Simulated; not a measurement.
# CsMgBiO3: a relaxation, part 2 of 3

The task: find the equilibrium cell of CsMgBiO3.

DFT LDA, scalar-relativistic, plane waves, PAW. Earlier steps stand in the parts before.

## 3. Rough relaxation on the coarse mesh

File input.yaml:

```yaml
crystal:
  lattice:
    - [3.2305168867, 1.8651397941, 3.7970092083]
    - [-3.2305168867, 1.8651397941, 3.7970092083]
    - [0.0, -3.7302795883, 3.7970092083]
  atoms:
    - { symbol: Cs, position: [0.91728165, 0.91728165, 0.91728165] }
    - { symbol: Mg, position: [0.30219174, 0.30219174, 0.30219174] }
    - { symbol: Bi, position: [0.56529855, 0.56529855, 0.56529855] }
    - { symbol: O, position: [0.49139226, 0.98223802, 0.49139226] }
    - { symbol: O, position: [0.49139226, 0.49139226, 0.98223802] }
    - { symbol: O, position: [0.98223802, 0.49139226, 0.49139226] }
basis:
  ecutwfc: 420
kpoints:
  mp_grid: { grid: [6, 6, 6] }
hamiltonian:
  xc: lda
scf:
  occupations: { method: gaussian, width: 0.1 }
output:
  forces: true
  stress: true
  eigenvalues: true
relax:
  adjacent_minimum: "off"
  f_tol: 0.05
  max_steps: 80
  cell: { stress_tol: 0.5 }
```

Command:

```bash
> dft run input.yaml --threads 1 --pin off --max-ram 2560MiB --backend cpu --events-out ev --progress --plain --runs-dir out
```

Log:

```text
Warning: RAYON_NUM_THREADS=1 ignored (pool sized by the plan → 1); use --threads N
Engine: dft, x86_64-unknown-linux-gnu
Pseudopotentials: kind: paw
Pseudopotential: Cs, paw, valence charge 9, recommended cutoff 420 eV (normal), Cs.paw
Pseudopotential: Mg, paw, valence charge 10, recommended cutoff 420 eV (normal), Mg.paw
Pseudopotential: Bi, paw, valence charge 15, recommended cutoff 420 eV (normal), Bi.paw
Pseudopotential: O, paw, valence charge 6, recommended cutoff 420 eV (normal), O.paw
Functional definition: SPW92
  exchange = slater_x
  correlation = pw_c
Crystal: 6 atoms, lattice volume = 137.270 Å³
Basis set: ecut = 420 eV, 2659 PW (Γ)
Bands: 32, of which v1, the nominal top of the filled ones, is band 26 counted from 1 (25 counted from 0)
Symmetry: 6 space group operations
Space group: R3m (ITA 160), of the structure as read, at distance tolerance 5.2e-5 Å
k-points: 32 of 216 (time reversal used)
Non-local potential: Cs, projectors of the file, l = 0: 3, l = 1: 2, l = 2: 2, l = 3: 2
Non-local potential: Mg, projectors of the file, l = 0: 3, l = 1: 2, l = 2: 1
Non-local potential: Bi, projectors of the file, l = 0: 2, l = 1: 2, l = 2: 2, l = 3: 2
Non-local potential: O, projectors of the file, l = 0: 2, l = 1: 2, l = 2: 1
PAW form: soft (Blöchl's): semilocal exchange-correlation on the pseudo side does not see the compensation charge
PAW frozen core: Cs, regenerated for the run's functional, and the local potential with it (the file was generated under x = pbe(κ = 0.804, μ = 0.2195149727645171), c = pbe(β = 0.06672455060314922))
PAW frozen core: Mg, regenerated for the run's functional, and the local potential with it (the file was generated under x = pbe(κ = 0.804, μ = 0.2195149727645171), c = pbe(β = 0.06672455060314922))
PAW frozen core: Bi, regenerated for the run's functional, and the local potential with it (the file was generated under x = pbe(κ = 0.804, μ = 0.2195149727645171), c = pbe(β = 0.06672455060314922))
PAW frozen core: O, regenerated for the run's functional, and the local potential with it (the file was generated under x = pbe(κ = 0.804, μ = 0.2195149727645171), c = pbe(β = 0.06672455060314922))
PAW one-centre angular grid: Cs, 194 points (default); XC on 64 Gauss nodes
PAW one-centre angular grid: Mg, 110 points (default); XC on 64 Gauss nodes
PAW one-centre angular grid: Bi, 590 points (default); XC on 64 Gauss nodes
PAW one-centre angular grid: O, 110 points (default); XC on 64 Gauss nodes
Initial density: superposition of atomic densities (neutral atoms: chi_scale 0, normalization atom), corrected by the library's trained network
Initial wavefunctions: pseudopotential atomic-orbital guess
Functional: x = slater, c = lda
SCF iter   1: F=—  HF=-21159.957222 eV  |F-HF|=—  |Δ(HF+E_count)|=         —  Δρ=1.27e-2  dr2=2.25e-1  ethr=1.77e-3  ⟨swp⟩=7.0  Hψ=4588  notcnv=0
preconditioner: auto → Resta (q_TF=auto, 2.321 Å⁻¹)  ε∞=2.9  [insulator: Δε(μ)=2.343 eV  Ē_g=15.082 eV  σ=0.100 eV  W_gap=1.00  n_scr=26 (ndim 8)  ℏωp=21.0 eV  f_vac=0.137  D(μ)=0.00/eV (n_scr^D=0)  ε∞_Penn≈2.9]
SCF iter   2: F=—  HF=-21159.913497 eV  |F-HF|=—  |Δ(HF+E_count)|=   4.37e-2  Δρ=6.77e-3  dr2=4.06e-2  ethr=4.33e-4  ⟨swp⟩=2.1  Hψ=1914  notcnv=0  defer=63
SCF iter   3: F=—  HF=-21159.903683 eV  |F-HF|=—  |Δ(HF+E_count)|=   9.81e-3  Δρ=1.74e-3  dr2=3.25e-3  ethr=7.81e-5  ⟨swp⟩=2.0  Hψ=1600  notcnv=0  defer=63
SCF iter   4: F=—  HF=-21159.902677 eV  |F-HF|=—  |Δ(HF+E_count)|=   1.01e-3  Δρ=3.72e-4  dr2=1.89e-4  ethr=6.26e-6  ⟨swp⟩=2.1  Hψ=1659  notcnv=0  defer=63
SCF iter   5: F=—  HF=-21159.902682 eV  |F-HF|=—  |Δ(HF+E_count)|=   5.36e-6  Δρ=5.89e-5  dr2=7.27e-6  ethr=3.63e-7  ⟨swp⟩=2.1  Hψ=1211  notcnv=0  defer=63
SCF iter   6: F=—  HF=-21159.902679 eV  |F-HF|=—  |Δ(HF+E_count)|=   3.09e-6  Δρ=1.77e-5  dr2=5.73e-7  ethr=1.40e-8  ⟨swp⟩=2.0  Hψ=1585  notcnv=0  defer=59
SCF iter   7: F=-21159.902679 eV  HF=-21159.902679 eV  |F-HF|=2.14e-8  |Δ(HF+E_count)|=   2.96e-7  Δρ=3.81e-6  dr2=3.32e-8  ethr=1.92e-10  ⟨swp⟩=10.7  Hψ=5510  notcnv=0
SCF 1 converged in 7 iterations: F = -21159.902679 eV  dr2 = 3.32e-8
relax step   1: F+E_penalty+E_count = -21159.90267938 eV  Δ(F+E_penalty+E_count) = +0.000e0 eV  max|allowed force component| = 8.757e-1 eV/Å  Δτ_max = 0.0000 Å  P = -4.221 GPa  Ω = 137.270 Å³  (7 SCF iters, dr2 threshold 1.00e-7 eV, accepted)
Crystal: 6 atoms, lattice volume = 127.666 Å³
Basis set: ecut = 420 eV, 2515 PW (Γ)
Initial density: handed on by an earlier stage of this run
Initial wavefunctions: those handed on with the density
iter 1 solved again at ethr=8.61e-5 eV; its pass at ethr=3.10e-3 eV (dr2=4.48e-2 eV) is discarded
SCF iter   1: F=—  HF=-21160.069184 eV  |F-HF|=—  |Δ(HF+E_count)|=         —  Δρ=6.24e-3  dr2=4.54e-2  ethr=8.61e-5  ⟨swp⟩=2.0  Hψ=5325  notcnv=0
preconditioner: auto → Resta (q_TF=auto, 2.349 Å⁻¹)  ε∞=3.0  [insulator: Δε(μ)=2.605 eV  Ē_g=15.449 eV  σ=0.100 eV  W_gap=1.00  n_scr=20 (ndim 8)  ℏωp=21.8 eV  f_vac=0.115  D(μ)=0.00/eV (n_scr^D=0)  ε∞_Penn≈3.0]
SCF iter   2: F=—  HF=-21160.057176 eV  |F-HF|=—  |Δ(HF+E_count)|=   1.20e-2  Δρ=2.82e-3  dr2=9.49e-3  ethr=8.61e-5  ⟨swp⟩=2.2  Hψ=1421  notcnv=0
SCF iter   3: F=—  HF=-21160.055064 eV  |F-HF|=—  |Δ(HF+E_count)|=   2.11e-3  Δρ=1.49e-3  dr2=3.09e-3  ethr=1.82e-5  ⟨swp⟩=2.4  Hψ=1541  notcnv=0
SCF iter   4: F=—  HF=-21160.054390 eV  |F-HF|=—  |Δ(HF+E_count)|=   6.74e-4  Δρ=3.34e-4  dr2=2.25e-4  ethr=5.94e-6  ⟨swp⟩=2.0  Hψ=1422  notcnv=0
SCF iter   5: F=—  HF=-21160.054373 eV  |F-HF|=—  |Δ(HF+E_count)|=   1.75e-5  Δρ=8.28e-5  dr2=1.49e-5  ethr=4.32e-7  ⟨swp⟩=2.9  Hψ=1928  notcnv=0
SCF iter   6: F=—  HF=-21160.054378 eV  |F-HF|=—  |Δ(HF+E_count)|=   5.80e-6  Δρ=1.85e-5  dr2=6.07e-7  ethr=2.86e-8  ⟨swp⟩=2.6  Hψ=1511  notcnv=0
SCF iter   7: F=-21160.054379 eV  HF=-21160.054379 eV  |F-HF|=1.40e-8  |Δ(HF+E_count)|=   4.81e-7  Δρ=3.55e-6  dr2=1.99e-8  ethr=1.15e-9  ⟨swp⟩=6.2  Hψ=4446  notcnv=0
SCF 2 converged in 7 iterations: F = -21160.054379 eV  dr2 = 1.99e-8
relax step   2: F+E_penalty+E_count = -21160.05437892 eV  Δ(F+E_penalty+E_count) = -1.517e-1 eV  max|allowed force component| = 3.394e-1 eV/Å  Δτ_max = 0.0715 Å  P = -0.202 GPa  Ω = 127.666 Å³  energy of the carried Pulay correction = +2.360e-2 eV  (7 SCF iters, dr2 threshold 6.00e-7 eV, accepted)
Crystal: 6 atoms, lattice volume = 128.257 Å³
Basis set: ecut = 420 eV, 2527 PW (Γ)
iter 1 solved again at ethr=3.45e-5 eV; its pass at ethr=3.10e-3 eV (dr2=1.80e-2 eV) is discarded
SCF iter   1: F=—  HF=-21160.074880 eV  |F-HF|=—  |Δ(HF+E_count)|=         —  Δρ=3.56e-3  dr2=1.73e-2  ethr=3.45e-5  ⟨swp⟩=1.6  Hψ=5113  notcnv=0
preconditioner: auto → Resta (q_TF=auto, 2.347 Å⁻¹)  ε∞=3.0  [insulator: Δε(μ)=2.607 eV  Ē_g=15.458 eV  σ=0.100 eV  W_gap=1.00  n_scr=20 (ndim 8)  ℏωp=21.7 eV  f_vac=0.128  D(μ)=0.00/eV (n_scr^D=0)  ε∞_Penn≈3.0]
SCF iter   2: F=—  HF=-21160.070038 eV  |F-HF|=—  |Δ(HF+E_count)|=   4.84e-3  Δρ=1.72e-3  dr2=3.65e-3  ethr=3.32e-5  ⟨swp⟩=2.0  Hψ=1120  notcnv=0
SCF iter   3: F=—  HF=-21160.068986 eV  |F-HF|=—  |Δ(HF+E_count)|=   1.05e-3  Δρ=7.09e-4  dr2=5.90e-4  ethr=7.01e-6  ⟨swp⟩=2.0  Hψ=1339  notcnv=0
SCF iter   4: F=—  HF=-21160.068879 eV  |F-HF|=—  |Δ(HF+E_count)|=   1.07e-4  Δρ=2.55e-4  dr2=8.22e-5  ethr=1.13e-6  ⟨swp⟩=2.0  Hψ=1512  notcnv=0
SCF iter   5: F=—  HF=-21160.068868 eV  |F-HF|=—  |Δ(HF+E_count)|=   1.04e-5  Δρ=5.27e-5  dr2=5.63e-6  ethr=1.58e-7  ⟨swp⟩=2.0  Hψ=1350  notcnv=0
SCF iter   6: F=-21160.068870 eV  HF=-21160.068870 eV  |F-HF|=2.18e-7  |Δ(HF+E_count)|=   1.19e-6  Δρ=1.31e-5  dr2=2.88e-7  ethr=1.15e-9  ⟨swp⟩=5.4  Hψ=5633  notcnv=0
SCF 3 converged in 6 iterations: F = -21160.068870 eV  dr2 = 2.88e-7
relax step   3: F+E_penalty+E_count = -21160.06886984 eV  Δ(F+E_penalty+E_count) = -1.449e-2 eV  max|allowed force component| = 1.270e-1 eV/Å  Δτ_max = 0.0906 Å  P = +0.044 GPa  Ω = 128.257 Å³  energy of the carried Pulay correction = +2.210e-2 eV  (6 SCF iters, dr2 threshold 6.00e-7 eV, accepted)
Crystal: 6 atoms, lattice volume = 128.635 Å³
iter 1 solved again at ethr=1.10e-5 eV; its pass at ethr=3.10e-3 eV (dr2=5.72e-3 eV) is discarded
SCF iter   1: F=—  HF=-21160.072090 eV  |F-HF|=—  |Δ(HF+E_count)|=         —  Δρ=2.04e-3  dr2=5.74e-3  ethr=1.10e-5  ⟨swp⟩=2.3  Hψ=5107  notcnv=0
preconditioner: auto → Resta (q_TF=auto, 2.346 Å⁻¹)  ε∞=3.0  [insulator: Δε(μ)=2.629 eV  Ē_g=15.444 eV  σ=0.100 eV  W_gap=1.00  n_scr=20 (ndim 8)  ℏωp=21.7 eV  f_vac=0.131  D(μ)=0.00/eV (n_scr^D=0)  ε∞_Penn≈3.0]
SCF iter   2: F=—  HF=-21160.070632 eV  |F-HF|=—  |Δ(HF+E_count)|=   1.46e-3  Δρ=1.03e-3  dr2=1.33e-3  ethr=1.10e-5  ⟨swp⟩=2.0  Hψ=1120  notcnv=0
SCF iter   3: F=—  HF=-21160.070312 eV  |F-HF|=—  |Δ(HF+E_count)|=   3.21e-4  Δρ=4.75e-4  dr2=2.50e-4  ethr=2.56e-6  ⟨swp⟩=2.0  Hψ=1823  notcnv=0
SCF iter   4: F=—  HF=-21160.070266 eV  |F-HF|=—  |Δ(HF+E_count)|=   4.58e-5  Δρ=1.09e-4  dr2=1.47e-5  ethr=4.81e-7  ⟨swp⟩=2.1  Hψ=1504  notcnv=0
SCF iter   5: F=—  HF=-21160.070269 eV  |F-HF|=—  |Δ(HF+E_count)|=   3.50e-6  Δρ=2.54e-5  dr2=9.44e-7  ethr=2.82e-8  ⟨swp⟩=2.3  Hψ=1640  notcnv=0
SCF iter   6: F=-21160.070270 eV  HF=-21160.070270 eV  |F-HF|=3.74e-8  |Δ(HF+E_count)|=   5.34e-7  Δρ=6.32e-6  dr2=7.57e-8  ethr=1.15e-9  ⟨swp⟩=6.6  Hψ=4400  notcnv=0
SCF 4 converged in 6 iterations: F = -21160.070270 eV  dr2 = 7.57e-8
relax step   4: F+E_penalty+E_count = -21160.07027003 eV  Δ(F+E_penalty+E_count) = -1.400e-3 eV  max|allowed force component| = 7.511e-2 eV/Å  Δτ_max = 0.0524 Å  P = +0.001 GPa  Ω = 128.635 Å³  energy of the carried Pulay correction = +2.114e-2 eV  (6 SCF iters, dr2 threshold 6.00e-7 eV, accepted)
Crystal: 6 atoms, lattice volume = 128.991 Å³
Basis set: ecut = 420 eV, 2539 PW (Γ)
iter 1 solved again at ethr=1.55e-7 eV; its pass at ethr=3.10e-3 eV (dr2=8.05e-5 eV) is discarded
SCF iter   1: F=—  HF=-21160.069838 eV  |F-HF|=—  |Δ(HF+E_count)|=         —  Δρ=3.37e-4  dr2=8.29e-5  ethr=1.55e-7  ⟨swp⟩=3.0  Hψ=5743  notcnv=0
preconditioner: auto → Resta (q_TF=auto, 2.345 Å⁻¹)  ε∞=3.0  [insulator: Δε(μ)=2.642 eV  Ē_g=15.437 eV  σ=0.100 eV  W_gap=1.00  n_scr=20 (ndim 8)  ℏωp=21.7 eV  f_vac=0.133  D(μ)=0.00/eV (n_scr^D=0)  ε∞_Penn≈3.0]
SCF iter   2: F=—  HF=-21160.069827 eV  |F-HF|=—  |Δ(HF+E_count)|=   1.05e-5  Δρ=1.67e-4  dr2=2.57e-5  ethr=1.55e-7  ⟨swp⟩=2.0  Hψ=1303  notcnv=0
SCF iter   3: F=—  HF=-21160.069827 eV  |F-HF|=—  |Δ(HF+E_count)|=   1.40e-7  Δρ=9.21e-5  dr2=8.12e-6  ethr=4.95e-8  ⟨swp⟩=2.0  Hψ=1328  notcnv=0
SCF iter   4: F=—  HF=-21160.069827 eV  |F-HF|=—  |Δ(HF+E_count)|=   5.61e-8  Δρ=1.50e-5  dr2=5.05e-7  ethr=1.56e-8  ⟨swp⟩=2.0  Hψ=1328  notcnv=0
SCF iter   5: F=-21160.069827 eV  HF=-21160.069827 eV  |F-HF|=1.55e-8  |Δ(HF+E_count)|=   2.58e-7  Δρ=4.07e-6  dr2=4.58e-8  ethr=6.78e-10  ⟨swp⟩=6.2  Hψ=4373  notcnv=0
SCF 5 converged in 5 iterations: F = -21160.069827 eV  dr2 = 4.58e-8
relax step   5: F+E_penalty+E_count = -21160.06982737 eV  Δ(F+E_penalty+E_count) = +4.427e-4 eV  max|allowed force component| = 3.596e-2 eV/Å  Δτ_max = 0.0033 Å  P = -0.022 GPa  Ω = 128.991 Å³  energy of the carried Pulay correction = +2.024e-2 eV  (5 SCF iters, dr2 threshold 3.53e-7 eV, accepted)
Initial wavefunctions: pseudopotential atomic-orbital guess (no wavefunctions were taken with the density)
iter 1 solved again at ethr=1.44e-7 eV; its pass at ethr=3.10e-3 eV (dr2=7.51e-5 eV) is discarded
SCF iter   1: F=—  HF=-21160.055163 eV  |F-HF|=—  |Δ(HF+E_count)|=         —  Δρ=3.72e-4  dr2=2.68e-5  ethr=1.44e-7  ⟨swp⟩=4.3  Hψ=7712  notcnv=0
preconditioner: auto → Resta (q_TF=auto, 2.345 Å⁻¹)  ε∞=3.0  [insulator: Δε(μ)=2.638 eV  Ē_g=15.434 eV  σ=0.100 eV  W_gap=1.00  n_scr=20 (ndim 8)  ℏωp=21.7 eV  f_vac=0.132  D(μ)=0.00/eV (n_scr^D=0)  ε∞_Penn≈3.0]
SCF iter   2: F=—  HF=-21160.055164 eV  |F-HF|=—  |Δ(HF+E_count)|=   1.64e-6  Δρ=1.78e-4  dr2=1.09e-5  ethr=5.15e-8  ⟨swp⟩=2.0  Hψ=1536  notcnv=0
SCF iter   3: F=—  HF=-21160.055161 eV  |F-HF|=—  |Δ(HF+E_count)|=   3.67e-6  Δρ=8.60e-5  dr2=1.57e-6  ethr=2.09e-8  ⟨swp⟩=2.0  Hψ=1311  notcnv=0
SCF iter   4: F=—  HF=-21160.055163 eV  |F-HF|=—  |Δ(HF+E_count)|=   2.16e-6  Δρ=3.65e-6  dr2=8.02e-9  ethr=3.03e-9  ⟨swp⟩=2.0  Hψ=1567  notcnv=0
SCF iter   5: F=-21160.055163 eV  HF=-21160.055163 eV  |F-HF|=3.64e-12  |Δ(HF+E_count)|=   2.20e-9  Δρ=5.24e-7  dr2=3.96e-10  ethr=1.15e-11  ⟨swp⟩=6.8  Hψ=4711  notcnv=0
SCF 6 converged in 5 iterations: F = -21160.055163 eV  dr2 = 3.96e-10
relax step   6: F+E_penalty+E_count = -21160.05516274 eV  Δ(F+E_penalty+E_count) = +1.466e-2 eV  max|allowed force component| = 3.795e-2 eV/Å  Δτ_max = 0.0000 Å  P = -0.210 GPa  Ω = 128.991 Å³  stress off target by 2.31e-1 GPa  SCF on the basis re-selected at this cell (its energy is not comparable with the rows above)  (5 SCF iters)
basis re-selected at this cell: Δ(F+E_penalty+E_count) = +1.466e-2 eV, ΔP = -0.188 GPa vs the last step (what re-selecting the basis moved, of the pressure what is left beyond the Pulay correction that the steps carried, after the strain that the cell walked since its last selection, with what the two solves' SCF thresholds leave and, on support functions, any second-order correction that the steps lacked; it is no measure of the basis error at this ecutwfc). This SCF's stress stands 2.31e-1 GPa from its target on what of the cell is left free (relax.cell.stress_tol is 5.00e-1 GPa) and its largest allowed force component is 3.79e-2 eV/Å (relax.f_tol is 5.00e-2 eV/Å): within both
SCF converged after 5 iterations
Free energy (F): -21160.055163 eV
Harris-Foulkes:  -21160.055163 eV  (|F-HF|=3.64e-12)
Internal energy: -21160.055163 eV  (E = F + TS)
E sigma→0 (E₀):  -21160.055163 eV
Fermi energy:    6.734617 eV
--- Per-component energies (eV) ---
  E_band       = -570.052261
  E_kinetic    = 1046.241800
  E_local      = -5433.688104  (includes V_loc(G=0)·N_el)
  E_nonlocal   = 847.108426
  E_hartree    = 2005.999702
  E_xc         = -570.407767
  E_vxc        = -589.577741  (∫ρ·V_xc dr)
  E_paw        = -15969.465393  (= ΣΔE_a)
  E_vpaw       = -452.143052  (= ΣTr[D̂ρ^β])
  E_aug_tail   = 0.006955  (compensation charges beyond the density's cutoff)
  E_ewald      = -3086.557698
  E_core_change = 0.706915  (= ΣΔE_core)
  E_smearing   = -0.000000  (= −TS)
  E_closure    = -0.000000  (closes the sum)
  Σ components = -21160.055163   (vs F -21160.055163, Δ=0.00e0)
--- Forces (eV/Å), atoms counted from 1 ---
  atom   1  Cs     0.00000000    -0.00000000     0.00022157
  atom   2  Mg     0.00000000    -0.00000000     0.01902013
  atom   3  Bi    -0.00000000    -0.00000000     0.03794638
  atom   4  O      0.01904023    -0.01099288    -0.01906364
  atom   5  O      0.00000000     0.02198577    -0.01906364
  atom   6  O     -0.01904023    -0.01099288    -0.01906364
  max |Σ_I F_I| component: 2.85e-6 eV/Å
--- Stress (GPa, compression-positive) ---
       -0.231009      -0.000000      -0.000000
       -0.000000      -0.231009      -0.000000
        0.000000      -0.000000      -0.166785
  P = ⅓ Tr σ = -0.2096 GPa (-2.096 kbar)
--- Band table (eV; the first three rows and the last of 32) ---
  k-point 0: bands = ["-67.4264", "-34.9877", "-34.8108", "-34.8108", "-16.8369", "-16.8369", "-16.5057", "-16.4771", "-16.4771", "-15.1466", "-11.9821", "-10.4739", "-10.4739", "-3.4681", "-2.1306", "-2.1306", "-1.8238", "1.1834", "1.6283", "1.6283", "3.3586", "3.3586", "3.5012", "3.9250", "3.9250", "4.3611", "8.3137", "10.1003", "10.1003", "11.2232", "11.2843", "11.2843"]
  k-point 1: bands = ["-67.4264", "-34.9877", "-34.8109", "-34.8108", "-16.8368", "-16.8348", "-16.5058", "-16.4774", "-16.4772", "-15.1393", "-11.9601", "-10.5295", "-10.4743", "-3.5208", "-2.1214", "-2.0642", "-1.8411", "1.0879", "1.6396", "1.8587", "3.3058", "3.3774", "3.6484", "3.8014", "3.9225", "4.2692", "8.4937", "10.1704", "10.2533", "10.8771", "11.1322", "11.1527"]
  k-point 2: bands = ["-67.4264", "-34.9877", "-34.8109", "-34.8108", "-16.8367", "-16.8307", "-16.5058", "-16.4779", "-16.4774", "-15.1247", "-11.9102", "-10.6465", "-10.4752", "-3.6163", "-2.1032", "-1.9447", "-1.8593", "0.9774", "1.6688", "2.2377", "3.1983", "3.4214", "3.4865", "3.8987", "4.0795", "4.0929", "8.6168", "10.0988", "10.4858", "10.7770", "11.1293", "11.1776"]
  k-point 31: bands = ["-67.4264", "-34.9877", "-34.8109", "-34.8109", "-16.8205", "-16.8205", "-16.5136", "-16.4776", "-16.4776", "-15.0948", "-11.9018", "-10.5698", "-10.5698", "-4.4339", "-2.1911", "-2.1911", "-1.9878", "1.8740", "2.2358", "2.2358", "3.6496", "3.6496", "3.9433", "3.9433", "4.4381", "5.4185", "8.1546", "8.1546", "8.2856", "9.4160", "13.0981", "13.0981"]
--- Relaxed structure (5 steps of the walk, 5 accepted, 1 SCFs on fresh bases) ---
  F+E_penalty+E_count = -21160.05516274 eV   max|allowed force component| = 3.795e-2 eV/Å   (the final SCF, on the basis selected at the relaxed cell)
  cell:  # Å, volume = 128.9914 Å³
    - [3.142560082070142, 1.8143579093112185, 3.7705357167064806]
    - [-3.142560082070142, 1.8143579093112185, 3.7705357167064806]
    - [7.517229034504348e-18, -3.628715818672088, 3.770535716682588]
  atoms:
    - { symbol: Cs, position: [0.8986157139713594, 0.8986157139713594, 0.8986157139713595] }
    - { symbol: Mg, position: [0.3076163069585685, 0.3076163069585685, 0.30761630695856845] }
    - { symbol: Bi, position: [0.5668887645302273, 0.5668887645302273, 0.5668887645302274] }
    - { symbol: O, position: [0.4968708031947445, 0.9829320881503552, 0.4968708031947445] }
    - { symbol: O, position: [0.4968708031947445, 0.4968708031947445, 0.9829320881503552] }
    - { symbol: O, position: [0.9829320881503552, 0.4968708031947445, 0.4968708031947445] }
```

Run time: 26 s. Hardware: 1 thread of AMD EPYC 9R45 (Zen 5), shared host; peak memory 0.47 GiB.

Relaxation path:

```
step  E - E(step 1) (eV/cell)  largest force component (eV/Å)  pressure (GPa)  volume (Å³)
   1                   0.0000                          0.8757           -4.22       137.27
   2                  -0.1517                          0.3394           -0.20       127.67
   3                  -0.1662                          0.1270            0.04       128.26
   4                  -0.1676                          0.0751            0.00       128.64
   5                  -0.1671                          0.0360           -0.02       128.99
   6                  -0.1525                          0.0379           -0.21       128.99
```

Step 1 is the start. Step 6 repeats the geometry before it on a plane-wave basis chosen anew for that cell, so its energy need not be comparable with the rows above.

Lengths and angles in the start's conventional setting:

|  | before | after | change |
| --- | --- | --- | --- |
| a (Å) | 6.461 | 6.285 | -2.7 % |
| b (Å) | 6.461 | 6.285 | -2.7 % |
| c (Å) | 11.391 | 11.312 | -0.7 % |
| volume (Å³/atom) | 22.88 | 21.50 | -6.0 % |
| shortest distance (Å) | 1.912 | 1.876 | -1.9 % |
| space group (0.01 Å) | R3m | R3m | same |

The run keeps the 6 symmetry operations of the start, so it could not have lowered the symmetry.

(Part 2 of 3 ends here.)
